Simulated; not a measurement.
# KBaCeBiO6 (F-43m): melt, quench and glass, part 2 of 4

Aim: pack the atoms of KBaCeBiO6 (F-43m) at random at 1.22 times the crystal's volume, melt them at 2805 K, quench, and relax to a glass.

DFT PBE, scalar-relativistic, plane waves, PAW.

## (7) Positions and forces

Positions (Å) and forces (eV/Å):

```xyz
10
Lattice="5.860 0.000 0.000 0.000 5.860 0.000 0.000 0.000 5.860" Properties=species:S:1:pos:R:3:forces:R:3 pbc="T T T" time_fs=60.0 T=2870 dE=2.0289
Ba    4.770    0.902    3.092    0.810   -0.270    0.826
Bi    1.973    0.655    0.918   -3.015    0.964   -3.371
Ce    4.469    3.695    6.153    0.745   -2.522   -0.673
K     1.734    3.219    3.444   -0.165    0.437    0.225
O     3.822    5.634    1.119   -0.050   -1.227   -0.336
O     2.061    6.651    4.686    0.236   -1.074    0.464
O     2.438    2.659    0.898    2.413    1.097    0.929
O     5.732    1.715    0.633   -0.408    1.540    0.883
O     0.875    5.221    2.101   -0.182   -0.102   -0.116
O     4.666    3.160    4.203   -0.384    1.157    1.169
10
Lattice="5.860 0.000 0.000 0.000 5.860 0.000 0.000 0.000 5.860" Properties=species:S:1:pos:R:3:forces:R:3 pbc="T T T" time_fs=120.0 T=2093 dE=5.3826
Ba    5.004    1.228    3.076    1.040    1.997    3.367
Bi    2.013    0.703    1.197   -2.540    0.432   -3.021
Ce    4.506    3.785    6.017    0.719    0.787    2.345
K     1.946    3.302    3.603   -0.487    0.748    0.025
O     3.838    5.983    1.706   -0.497   -1.530   -2.307
O     2.541    6.807    4.806    0.240   -0.791    0.813
O     2.738    3.483    0.965    0.614   -0.793    0.183
O     6.377    2.072    0.474   -1.448    0.204    0.382
O     0.261    5.257    2.339    2.317   -1.264   -1.199
O     4.793    3.725    4.169    0.041    0.208   -0.589
10
Lattice="5.860 0.000 0.000 0.000 5.860 0.000 0.000 0.000 5.860" Properties=species:S:1:pos:R:3:forces:R:3 pbc="T T T" time_fs=180.0 T=3017 dE=4.3497
Ba    4.989    1.163    2.967   -0.270   -0.929    1.148
Bi    1.923    0.666    1.297    0.716    2.846   -3.579
Ce    4.452    3.869    6.201    2.063    0.555    0.083
K     1.975    3.185    3.405   -0.584    1.335    0.686
O     3.669    5.507    1.606    0.485   -0.059    0.531
O     2.462    6.864    4.942   -0.300   -0.872    0.273
O     2.842    2.670    1.037    1.680   -0.626    1.009
O     6.257    2.537    0.620   -2.259   -1.201    0.479
O     0.711    4.974    1.484   -1.250   -1.099    0.705
O     5.213    4.489    4.536   -0.283    0.050   -1.336
10
Lattice="5.860 0.000 0.000 0.000 5.860 0.000 0.000 0.000 5.860" Properties=species:S:1:pos:R:3:forces:R:3 pbc="T T T" time_fs=240.0 T=3448 dE=3.3413
Ba    4.972    0.994    2.887   -0.427   -0.271    1.733
Bi    1.821    0.948    0.973    1.323    0.009   -1.213
Ce    4.246    3.584    6.044   -0.218    0.237    2.227
K     1.576    3.747    3.846    0.189    0.392    0.037
O     3.683    5.367    1.582   -0.740    0.037   -0.969
O     2.990    6.936    4.882   -1.449    0.343    1.084
O     3.071    3.070    2.168    0.154   -1.576   -1.439
O     5.588    1.964    0.544    0.984    0.090   -0.026
O     0.771    5.126    1.501    0.051    0.034   -0.227
O     5.124    4.029    4.469    0.132    0.705   -1.208
10
Lattice="5.860 0.000 0.000 0.000 5.860 0.000 0.000 0.000 5.860" Properties=species:S:1:pos:R:3:forces:R:3 pbc="T T T" time_fs=300.0 T=2724 dE=3.8692
Ba    4.912    0.910    3.036   -1.062   -0.558    0.736
Bi    1.674    1.014    0.944    4.207   -3.121   -2.316
Ce    4.224    3.417    6.071    0.615    1.319   -2.634
K     1.170    3.908    3.771    0.857   -0.172   -0.066
O     3.881    5.484    0.441   -0.230   -0.569    0.920
O     2.496    7.294    4.687   -0.661    0.142    1.381
O     3.696    2.816    2.017   -0.125    0.922    1.030
O     5.933    1.963    0.518   -3.767    1.780   -0.511
O     0.786    4.950    0.271    0.216    0.728    0.594
O     4.356    3.537    3.976   -0.052   -0.471    0.866
10
Lattice="5.860 0.000 0.000 0.000 5.860 0.000 0.000 0.000 5.860" Properties=species:S:1:pos:R:3:forces:R:3 pbc="T T T" time_fs=360.0 T=2155 dE=2.1413
Ba    4.918    1.035    3.012    0.097   -2.823    1.071
Bi    1.643    0.753    0.657   -2.057   -3.170    0.925
Ce    4.413    3.555    6.235   -0.069    0.941   -0.608
K     1.209    3.584    3.519    0.506    0.245   -0.677
O     3.972    5.274    1.290   -0.595    0.040   -0.226
O     1.964    8.083    5.356    2.202    1.144   -1.704
O     3.807    3.011    2.794   -1.971    0.669   -3.243
O     5.500    1.826    0.732    0.308    0.056    0.361
O     0.527    4.943   -0.511    0.512    1.698    1.262
O     4.429    3.326    3.943    1.068    1.200    2.839
10
Lattice="5.860 0.000 0.000 0.000 5.860 0.000 0.000 0.000 5.860" Properties=species:S:1:pos:R:3:forces:R:3 pbc="T T T" time_fs=420.0 T=2432 dE=1.9433
Ba    4.748    1.116    3.422    0.711   -4.114    1.371
Bi    1.481    0.930    0.802   -0.917   -2.278    2.513
Ce    4.401    3.703    6.408   -1.172    1.540    0.254
K     1.101    3.938    3.542    0.664   -0.366    0.117
O     4.108    5.589    1.463   -0.390   -1.077   -0.122
O     2.331    7.963    5.443    2.180    1.631   -2.271
O     3.993    3.064    3.024   -1.616    2.970   -3.825
O     5.564    2.131    0.424    0.392   -0.750    0.716
O     0.833    5.147   -0.236   -0.285    0.317   -0.250
O     4.330    3.490    4.266    0.433    2.127    1.495
10
Lattice="5.860 0.000 0.000 0.000 5.860 0.000 0.000 0.000 5.860" Properties=species:S:1:pos:R:3:forces:R:3 pbc="T T T" time_fs=480.0 T=2399 dE=1.5291
Ba    4.730    0.896    3.717   -1.018   -0.869   -0.156
Bi    1.349    1.008    0.978   -1.288   -2.404    2.335
Ce    4.214    3.743    6.600    0.791    0.835   -1.773
K     1.322    3.677    3.853    0.021    0.261    0.284
O     3.348    5.405    1.424   -1.963    1.595    0.268
O     2.271    7.839    5.496    1.566    0.495   -2.378
O     4.149    3.368    2.982    0.142    1.547    2.393
O     5.177    2.431   -0.491    1.137   -0.463    1.821
O     0.297    5.055    0.497    1.035    0.848   -0.218
O     4.015    4.359    4.349   -0.423   -1.844   -2.576
```

## (8) The quench, with velocities drawn anew

input.yaml reads:

```yaml
crystal:
  lattice:
    - [5.8600752501, 0.0, 0.0]
    - [0.0, 5.8600752501, 0.0]
    - [0.0, 0.0, 5.8600752501]
  atoms:
    - { symbol: Ba, position: [0.8071298478, 0.1529722328, 0.6342235548] }
    - { symbol: Bi, position: [0.2301821473, 0.1720906785, 0.1669728556] }
    - { symbol: Ce, position: [0.7190486131, 0.6387555466, 0.1263332517] }
    - { symbol: K, position: [0.2255902971, 0.6273838379, 0.6574654049] }
    - { symbol: O, position: [0.5713400528, 0.9223027264, 0.2429895709] }
    - { symbol: O, position: [0.3874858648, 0.3376505932, 0.9378768606] }
    - { symbol: O, position: [0.7079647306, 0.5748061146, 0.5088479547] }
    - { symbol: O, position: [0.8833949212, 0.4148034552, 0.9161984604] }
    - { symbol: O, position: [0.0507523419, 0.8625525046, 0.0848199884] }
    - { symbol: O, position: [0.6852019832, 0.743804354, 0.7421444823] }
basis:
  ecutwfc: 420
kpoints:
  mp_grid: { grid: [1, 1, 1] }
hamiltonian:
  xc: pbe
scf:
  occupations: { method: gaussian, width: 0.1 }
  convergence: { dr2_threshold: 1.0e-06 }
output:
  forces: true
  stress: true
  eigenvalues: true
md:
  timestep: 2.0
  n_steps: 240
  ensemble: nvt_langevin
  friction: 0.04
  temperature: 2805
  initial_velocities: maxwell_boltzmann
  seed: 675545
  temperature_schedule: [{ n_steps: 240, end_temperature: 300 }]
```

The run is started by

```sh
$ dft run input.yaml --threads 8 --pin off --max-ram 14336MiB --backend cpu --events-out ev --progress --plain --runs-dir out
```

Log, cut to the lines that bear on the results:

```text
Warning: md: disabling space-group detection — thermal motion breaks the input geometry's symmetry, so no spatial operation reduces the k-mesh or symmetrises the density; time reversal is kept, so that k and −k are solved as one point where they differ and the mesh holds both, and exact [...]
Warning: scf.convergence.dr2_threshold = 1e-6 eV is looser than this run's default, which is 1e-7 eV or tighter. The error in the forces grows as the threshold's square root, so leave the key out unless less accurate forces are enough
Warning: output.stress: scf.convergence.dr2_threshold = 1e-6 eV is looser than the 1e-9 eV advised for a printed stress (1e-10 eV for each atom of the cell: 10). What an SCF threshold leaves in a stress goes as its square root, and in the free energy as the threshold itself, and one [...]
Warning: RAYON_NUM_THREADS=8 ignored (pool sized by the plan → 8); use --threads N
[...]
md step     0: t =     0.00 fs  T =  2524.5 K (target 2805.0 K)  F+E_penalty+E_count = -29866.76495373 eV  E_kin = 3.263169 eV  P_inst = 1.4482 GPa  (10 SCF iters)
[...]
md step     9: t =    18.00 fs  T =  2774.4 K (target 2716.3 K)  F+E_penalty+E_count = -29867.20804947 eV  E_kin = 3.586128 eV  P_inst = -0.8145 GPa  (8 SCF iters)
[...]
md step    18: t =    36.00 fs  T =  2893.9 K (target 2622.3 K)  F+E_penalty+E_count = -29867.46417889 eV  E_kin = 3.740682 eV  P_inst = -1.3618 GPa  (8 SCF iters)
[...]
md step    27: t =    54.00 fs  T =  2886.2 K (target 2528.4 K)  F+E_penalty+E_count = -29867.68474394 eV  E_kin = 3.730669 eV  P_inst = 1.1589 GPa  (7 SCF iters)
[...]
md step    35: t =    70.00 fs  T =  2574.9 K (target 2444.9 K)  F+E_penalty+E_count = -29866.83460767 eV  E_kin = 3.328281 eV  P_inst = 2.7377 GPa  (6 SCF iters)
md step    36: t =    72.00 fs  T =  2349.5 K (target 2434.5 K)  F+E_penalty+E_count = -29867.01721419 eV  E_kin = 3.036990 eV  P_inst = 2.8195 GPa  (7 SCF iters)
```

## (9) More of the same log: quench, thermostat set-point from 2805 to 300 K

The log, continued, cut to the lines that bear on the results:

```text
md step    37: t =    74.00 fs  T =  2121.1 K (target 2424.0 K)  F+E_penalty+E_count = -29867.11636087 eV  E_kin = 2.741765 eV  P_inst = 2.9963 GPa  (8 SCF iters)
[...]
md step    65: t =   130.00 fs  T =  2051.1 K (target 2131.8 K)  F+E_penalty+E_count = -29865.93677350 eV  E_kin = 2.651208 eV  P_inst = 5.8917 GPa  (7 SCF iters)
[...]
md step   149: t =   298.00 fs  T =  1462.0 K (target 1255.0 K)  F+E_penalty+E_count = -29866.96217129 eV  E_kin = 1.889726 eV  P_inst = 4.0558 GPa  (7 SCF iters)
md step   150: t =   300.00 fs  T =  1468.7 K (target 1244.6 K)  F+E_penalty+E_count = -29866.98645653 eV  E_kin = 1.898414 eV  P_inst = 3.7083 GPa  (9 SCF iters)
md step   151: t =   302.00 fs  T =  1704.1 K (target 1234.2 K)  F+E_penalty+E_count = -29867.02588471 eV  E_kin = 2.202766 eV  P_inst = 3.6505 GPa  (6 SCF iters)
```

## (10) The output, continued: quench, thermostat set-point from 2805 to 300 K

Output, continued, cut to the lines that bear on the results:

```text
md step   152: t =   304.00 fs  T =  2019.4 K (target 1223.7 K)  F+E_penalty+E_count = -29867.09440222 eV  E_kin = 2.610260 eV  P_inst = 3.8351 GPa  (8 SCF iters)
[...]
md step   174: t =   348.00 fs  T =  1401.3 K (target 994.1 K)  F+E_penalty+E_count = -29868.06650310 eV  E_kin = 1.811310 eV  P_inst = 7.3553 GPa  (7 SCF iters)
[...]
  atom   7  O     -0.29839517     0.36474924    -0.30149800
  atom   8  O     -0.42495267     1.11242226     0.42123422
[...]
--- Stress (GPa, compression-positive) ---
        1.610649       0.715683      -0.464783
        0.715688       6.919616       0.873003
       -0.464783       0.873002      -4.955008
  P = ⅓ Tr σ = 1.1918 GPa (11.918 kbar)
--- Band table (eV) ---
[...]
--- MD trajectory: 240 steps, t = 0.0 → 480.0 fs ---
  final state: T = 613.8 K   F+E_penalty+E_count = -29868.89654598 eV   E_kin = 0.793460 eV
```

It took 1.8 min on 8 threads of Arm Neoverse V1, shared host; peak memory 0.45 GiB.

## (11) The trajectory

The trajectory, every 10 steps (energies from step 0); msd is the mean square displacement from the start, the centre of mass held:

```tsv
time (fs)	T (K)	potential energy change (meV/atom)	pressure (GPa)	msd O (Å²)	msd K (Å²)	msd Ce (Å²)	msd Ba (Å²)
0.0	2524	0.0	1.4	0.000	0.000	0.000	0.000
20.0	2405	-48.6	-1.2	0.140	0.120	0.004	0.015
40.0	3207	-91.4	-0.9	0.329	0.193	0.036	0.030
60.0	3035	-1.5	2.4	0.547	0.366	0.102	0.055
80.0	3440	-56.3	4.7	0.633	0.538	0.177	0.049
100.0	3354	43.7	8.0	0.717	0.672	0.275	0.048
120.0	1695	30.5	5.7	0.951	0.682	0.206	0.047
140.0	2395	42.5	4.7	1.041	0.531	0.130	0.074
160.0	2901	-57.9	4.1	1.061	0.284	0.187	0.108
180.0	1697	82.7	7.6	1.244	0.292	0.270	0.107
200.0	2541	-7.8	3.1	1.337	0.321	0.259	0.132
220.0	1819	70.6	3.1	1.536	0.219	0.222	0.190
240.0	2218	95.2	4.7	1.676	0.240	0.216	0.224
260.0	1348	68.4	7.9	1.454	0.286	0.281	0.261
280.0	1777	-44.1	7.4	1.261	0.257	0.245	0.222
300.0	1469	-22.2	3.7	1.164	0.303	0.227	0.159
320.0	1393	-33.2	7.2	0.856	0.383	0.226	0.108
340.0	1729	-119.8	7.2	0.932	0.419	0.187	0.112
360.0	1620	-130.1	4.4	1.145	0.374	0.145	0.095
380.0	1221	-121.2	3.8	1.301	0.388	0.114	0.110
400.0	879	-154.7	4.7	1.435	0.394	0.078	0.089
420.0	713	-162.5	4.5	1.591	0.413	0.061	0.099
440.0	665	-186.0	1.5	1.699	0.309	0.065	0.074
460.0	787	-214.9	2.6	1.614	0.211	0.073	0.067
480.0	614	-213.2	1.6	1.599	0.102	0.089	0.072
```

time (fs), T (K) and a bar:
```
      0.0       2524 #################
     20.0       2405 ################
     42.0       3920 ##############################
     62.0       2556 ##################
     84.0       3677 ############################
    104.0       2329 ################
    126.0       2366 ################
    146.0       2870 ####################
    166.0       2871 ####################
    188.0       1376 #######
    208.0       2401 ################
    230.0       2046 #############
    250.0       1355 #######
    272.0       1708 ##########
    292.0       1521 ########
    314.0       1983 ############
    334.0       1404 #######
    354.0       1504 ########
    376.0        810 ##
    396.0       1018 ####
    418.0        801 ##
    438.0        772 #
    460.0        787 ##
    480.0        614
```

Pair distribution over the second half of the run:

```tsv
r (Å)	g O–O
0.68	0.00
0.84	0.00
1.00	0.00
1.16	0.07
1.32	0.89
1.48	1.92
1.64	0.31
1.80	0.00
1.96	0.00
2.12	0.00
2.28	0.00
2.44	0.13
2.60	0.40
2.76	1.36
```

First peaks of g(r) (not always the tallest), and, where a minimum follows, the mean number of second-named atoms round a first-named one up to the next minimum:

```tsv
pair	peak (Å)	height	minimum (Å)	neighbours
O–O	1.40	2.0	1.80	0.3
```

## (12) Frames from the trajectory

Extended XYZ, with forces in eV/Å:

```xyz
10
Lattice="5.860 0.000 0.000 0.000 5.860 0.000 0.000 0.000 5.860" Properties=species:S:1:pos:R:3:forces:R:3 pbc="T T T" time_fs=60.0 T=3035 dE=-0.0148
Ba    4.668    0.843    3.640   -0.665    0.228    0.683
Bi    1.407    0.982    1.156    1.496   -0.842   -1.632
Ce    4.378    4.013    0.680    0.040   -0.142   -0.441
K     1.446    3.272    4.395   -0.256    0.742   -0.462
O     3.456    5.262    1.831   -3.172    4.237   -1.140
O     2.786    1.423    5.321   -1.130   -0.784    0.918
O     4.451    3.777    2.798    1.922   -3.746    3.924
O     5.682    2.457    6.689    1.238   -2.114   -0.532
O     0.388    5.266    0.167    0.031    1.161    0.153
O     4.216    3.721    4.367    0.497    1.259   -1.470
10
Lattice="5.860 0.000 0.000 0.000 5.860 0.000 0.000 0.000 5.860" Properties=species:S:1:pos:R:3:forces:R:3 pbc="T T T" time_fs=120.0 T=1695 dE=0.3046
Ba    4.644    0.924    3.818   -1.089    1.053   -0.080
Bi    1.391    0.763    1.054   -0.925    1.782   -0.759
Ce    4.522    4.181    0.914    2.919   -4.270   -2.137
K     1.381    3.843    4.832    1.432   -1.440   -1.006
O     3.326    5.438    1.539   -1.808    1.520    1.153
O     2.662    1.384    5.426   -0.330    0.390   -0.100
O     4.750    3.805    2.972    0.228    0.644    2.111
O     5.516    2.301    6.923    1.080   -0.013   -0.473
O     0.247    5.723   -0.460   -0.135    0.171    1.876
O     4.801    3.614    4.481   -1.373    0.164   -0.586
10
Lattice="5.860 0.000 0.000 0.000 5.860 0.000 0.000 0.000 5.860" Properties=species:S:1:pos:R:3:forces:R:3 pbc="T T T" time_fs=180.0 T=1697 dE=0.8266
Ba    4.513    0.895    3.830    0.107   -0.713   -0.319
Bi    1.319    0.785    0.853    0.574   -0.517    3.244
Ce    4.731    3.961    0.910   -1.674   -3.994    1.608
K     1.373    3.247    4.374    1.148    0.747   -0.582
O     3.358    5.111    1.413   -3.031    1.893    0.932
O     2.743    1.448    5.536   -0.406    0.407   -1.465
O     5.220    4.037    3.447   -2.072    0.479    0.005
O     5.164    2.033    7.565    0.909   -0.418   -1.085
O     0.167    5.153   -0.021    2.741    1.734   -1.881
O     4.059    3.605    4.318    1.704    0.382   -0.457
10
Lattice="5.860 0.000 0.000 0.000 5.860 0.000 0.000 0.000 5.860" Properties=species:S:1:pos:R:3:forces:R:3 pbc="T T T" time_fs=240.0 T=2218 dE=0.9518
Ba    4.404    0.823    3.853    0.850   -0.269   -1.671
Bi    1.354    0.792    0.574    1.980   -1.790    1.436
Ce    4.711    3.782    0.836   -1.617    1.051    1.114
K     1.432    3.271    4.189   -0.275    1.491   -1.904
O     2.730    5.175    1.510    0.636    0.069   -0.794
O     2.760    1.798    5.216    0.463   -0.875    0.917
O     5.081    4.497    2.980    0.314   -0.875   -0.643
O     5.385    1.986    7.231   -0.133   -0.151   -0.807
O     0.381    5.034   -0.434   -1.286    0.374    1.070
O     4.808    3.148    3.396   -0.932    0.976    1.281
10
Lattice="5.860 0.000 0.000 0.000 5.860 0.000 0.000 0.000 5.860" Properties=species:S:1:pos:R:3:forces:R:3 pbc="T T T" time_fs=300.0 T=1469 dE=-0.2215
Ba    4.511    0.808    3.698    0.475    1.240    0.514
Bi    1.520    0.629    0.692   -1.054    0.725    1.176
Ce    4.689    3.884    0.908    0.246   -2.004   -0.951
K     1.580    3.591    4.342    0.299   -0.080   -0.322
O     2.915    4.890    0.791    0.545   -1.243   -0.017
O     2.912    1.676    5.493   -1.201   -0.360   -0.842
O     4.906    4.483    3.223   -0.885   -2.048   -0.220
O     5.566    1.866    6.432    0.001    1.952    0.739
O    -0.032    5.136   -0.422    1.093    0.663    1.566
O     4.562    3.182    3.887    0.481    1.155   -1.644
10
Lattice="5.860 0.000 0.000 0.000 5.860 0.000 0.000 0.000 5.860" Properties=species:S:1:pos:R:3:forces:R:3 pbc="T T T" time_fs=360.0 T=1620 dE=-1.3012
Ba    4.642    0.796    3.821   -0.615    0.688    0.221
Bi    1.494    0.556    0.898    0.435    0.596   -1.529
Ce    4.709    3.736    0.870   -1.320    0.548   -0.460
K     1.886    3.841    4.182   -0.477   -0.008    0.046
O     2.955    4.808    0.828   -0.361   -0.805   -0.043
O     2.121    1.013    4.860    0.424   -0.061    0.466
O     4.431    4.430    3.164    0.482   -1.930    1.390
O     5.979    2.324    6.297    0.006   -0.712    0.535
O    -0.102    5.286   -0.054    0.840    0.637    0.604
O     4.383    3.163    3.977    0.586    1.048   -1.230
10
Lattice="5.860 0.000 0.000 0.000 5.860 0.000 0.000 0.000 5.860" Properties=species:S:1:pos:R:3:forces:R:3 pbc="T T T" time_fs=420.0 T=713 dE=-1.6250
Ba    4.714    0.865    3.968   -0.828   -2.338   -0.453
Bi    1.472    0.590    0.976    1.798    0.546   -0.347
Ce    4.589    3.665    0.897    1.008    0.019    0.184
K     1.904    3.954    3.840   -0.377   -0.295    0.469
O     2.834    4.155    0.570   -1.939    0.450    0.279
O     2.292    0.875    5.015   -0.099    0.071   -0.257
O     4.513    4.419    3.603    0.836    0.356   -0.016
O     5.951    2.168    6.529    0.237    0.125    0.643
O    -0.130    5.409    0.342   -0.440   -0.933    0.075
O     4.626    2.983    3.930   -0.197    1.997   -0.576
10
Lattice="5.860 0.000 0.000 0.000 5.860 0.000 0.000 0.000 5.860" Properties=species:S:1:pos:R:3:forces:R:3 pbc="T T T" time_fs=480.0 T=614 dE=-2.1316
Ba    4.728    0.885    3.955   -0.730   -1.864   -0.308
Bi    1.564    0.593    1.105    1.388    1.139   -0.648
Ce    4.628    3.745    1.003   -0.805   -0.501    0.336
K     1.643    3.763    3.931    0.137   -0.173    0.140
O     2.705    4.324    1.185   -0.210    0.173   -0.011
O     1.973    1.176    5.044    0.511   -0.812   -0.129
O     4.703    4.463    3.802   -0.298    0.365   -0.301
O     5.898    2.171    6.797   -0.425    1.112    0.421
O    -0.167    5.500    0.586   -0.129   -0.825    0.325
O     4.527    3.002    3.783    0.561    1.386    0.175
```

## (13) Relaxing the quenched cell, volume free

input.yaml reads:

```yaml
crystal:
  lattice:
    - [5.8600752501, 0.0, 0.0]
    - [0.0, 5.8600752501, 0.0]
    - [0.0, 0.0, 5.8600752501]
  atoms:
    - { symbol: Ba, position: [0.8068952441, 0.1510763005, 0.6748775804] }
    - { symbol: Bi, position: [0.2669646524, 0.1011672768, 0.1885726427] }
    - { symbol: Ce, position: [0.7896989953, 0.6390592367, 0.1711857621] }
    - { symbol: K, position: [0.2803775579, 0.642088853, 0.6707907201] }
    - { symbol: O, position: [0.4616132982, 0.7378029852, 0.2022994184] }
    - { symbol: O, position: [0.3366220352, 0.2007610832, 0.8607113397] }
    - { symbol: O, position: [0.8026337274, 0.7616779499, 0.6487490094] }
    - { symbol: O, position: [0.0064887867, 0.3704775332, 0.1598913694] }
    - { symbol: O, position: [0.9714821656, 0.938502863, 0.1000201246] }
    - { symbol: O, position: [0.7724835255, 0.51219506, 0.6455006217] }
basis:
  ecutwfc: 420
kpoints:
  mp_grid: { grid: [1, 1, 1] }
hamiltonian:
  xc: pbe
scf:
  occupations: { method: gaussian, width: 0.05 }
output:
  forces: true
  stress: true
  eigenvalues: true
relax:
  adjacent_minimum: "off"
  f_tol: 0.05
  max_steps: 45
  cell: { stress_tol: 0.3, fix: [shape] }
```

The run is started by

```sh
$ dft run input.yaml --threads 8 --pin off --max-ram 14336MiB --backend cpu --events-out ev --progress --plain --runs-dir out
```

Log, cut to the lines that bear on the results:

```text
Warning: RAYON_NUM_THREADS=8 ignored (pool sized by the plan → 8); use --threads N
[...]
[... 5 set-up lines as earlier in the session ...]
[...]
relax step   4: F+E_penalty+E_count = -29869.84201569 eV  Δ(F+E_penalty+E_count) = -9.025e-2 eV  max|allowed force component| = 3.207e-1 eV/Å  Δτ_max = 0.1267 Å  P = +0.220 GPa  Ω = 201.675 Å³  energy of the carried Pulay correction = -1.089e-3 eV  fix = [alpha, beta, gamma, b/a, c/a]  [...]
relax step   5: F+E_penalty+E_count = -29869.91876925 eV  Δ(F+E_penalty+E_count) = -7.675e-2 eV  max|allowed force component| = 6.229e-1 eV/Å  Δτ_max = 0.2000 Å  P = -0.392 GPa  Ω = 203.144 Å³  energy of the carried Pulay correction = -4.727e-3 eV  fix = [alpha, beta, gamma, b/a, c/a]  [...]
```

(Continued in part 3 of 4.)
